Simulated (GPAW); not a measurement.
A run of GPAW 26.7.0:

File run.py:

```python
from ase import Atoms
from ase.dft.bandgap import bandgap
from ase.io import write
from ase.units import GPa
from gpaw import GPAW, PW, setup_paths

setup_paths.insert(0, '.')

atoms = Atoms(['Ir', 'Co'],
              cell=[[2.6746398389, 0.0, 0.0],
                    [-1.3373199195, 2.3163060465, 0.0],
                    [0.0, 0.0, 4.102521]],
              scaled_positions=[[0.6666666667, 0.3333333333, 0.5],
                                [0.0, 0.0, 0.0]],
              pbc=True)
atoms.set_initial_magnetic_moments([0.6, 2.0])

calc = GPAW(mode=PW(600),
            xc='PBEsol',
            kpts={'size': (8, 8, 5), 'gamma': True},
            occupations={'name': 'fermi-dirac', 'width': 0.05},
            setups={'Co': ':d,1.0'},
            nbands=24,
            convergence={'density': 1e-05, 'energy': 1e-05},
            maxiter=150,
            txt='gpaw.txt')
atoms.calc = calc
energy = atoms.get_potential_energy()
forces = atoms.get_forces()
stress = atoms.get_stress()
calc.write('gs.gpw')
write('result.traj', atoms)
print(f'Energy: {energy:.6f} eV')
print('Forces (eV/A):')
print(forces.round(4))
print('Stress (GPa):', (stress / GPa).round(3))
print('Moments:', calc.get_magnetic_moments().round(3))
print('Fermi level:', round(calc.get_fermi_level(), 4), 'eV')
print(f'Gap: {bandgap(calc)[0]:.4f} eV, direct: {bandgap(calc, direct=True)[0]:.4f} eV')

path = atoms.cell.bandpath('GMKGALHA,LM,KH', npoints=80, eps=1e-4)
bs_calc = calc.fixed_density(kpts=path, symmetry='off', nbands=34,
                             convergence={'bands': 'CBM+6.0', 'eigenstates': 1e-6}, txt='bands.txt')
bs = bs_calc.band_structure()
bs.write('bs.json')
print(f'Gap on the path: {bandgap(bs_calc)[0]:.4f} eV')
```

Potentials or basis: PAW data sets generated in the run's folder for this functional, pw.

Launch:

```console
$ gpaw-setup -f PBEsol Co Ir
$ OMP_NUM_THREADS=1 python run.py
```

Hardware: 1 thread of Arm Neoverse V2, with other jobs on the host.

How long does it take, and how much memory?

It took 63 s on 1 thread of Arm Neoverse V2 (shared host), peak memory 0.28 GiB. Counts: scf iterations 20, plane waves 881, bands 24, k points 30.
